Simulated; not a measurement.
# Re⁴⁷⁺ in [Ar] 3d10: an all-electron calculation

What are the levels of the rhenium ion Re47+, how large are its shells, and how does its energy divide?

Method: Dirac Kohn-Sham, PBEsol, spin-unpolarised, spherical densities, finite nucleus. Code: a radial shooting solver on a logarithmic mesh, Libxc functionals.

## Step 1: What is computed

```
element            : rhenium (Z = 75)
charge             : +47
electrons          : 28
configuration      : [Ar] 3d10
nuclear rms radius : 5.3698 fm
```

The outer shells:

Re⁴⁷⁺
```
[Ar] core
3d [↑↓][↑↓][↑↓][↑↓][↑↓]
```

## Step 2: Self-consistent calculation

Settings of this run:

```text
Z 75
configuration [Ar] 3d10
relativity Dirac
functional pbe_sol,pbe_sol
spin unpolarised
j_filling energy
nucleus finite rms 5.3698 fm
c 137.035999084
```

The run is started by

```console
> python run_ks.py task.json out
```

The same process makes all the runs of this session.

**Question.** What will this run give?

The runs gave:

| quantity | value |
| --- | --- |
| total energy | -15133.8699 hartree |
| exchange-correlation share of it | 1.57 % |
| −T/E | 1.1404 |
| highest occupied level | 3d5/2, -4146.5 eV |
| most extended occupied level | 3p3/2, <r> = 0.196 bohr |
| radius at density 0.001 e/bohr³ | 0.645 bohr |
| maxima of the radial density | 3 |
| ionisation energy, NIST | 4214 (exp.) eV |

**Reading.** The radial density shows 3 maxima for 3 occupied principal shells. Relativity lifts −T/E to 1.140. Minus the highest eigenvalue, 4146.5 eV, is 98 % of the tabulated ionisation energy (4214 eV). 

**Sources of the measured values.**

From NIST: ionisation energy of Re⁴⁷⁺ 4214 ± 4 eV.

Run time: the run behind this took 0.08 s on one thread of Intel Xeon Platinum 8488C. The host was shared with other jobs.
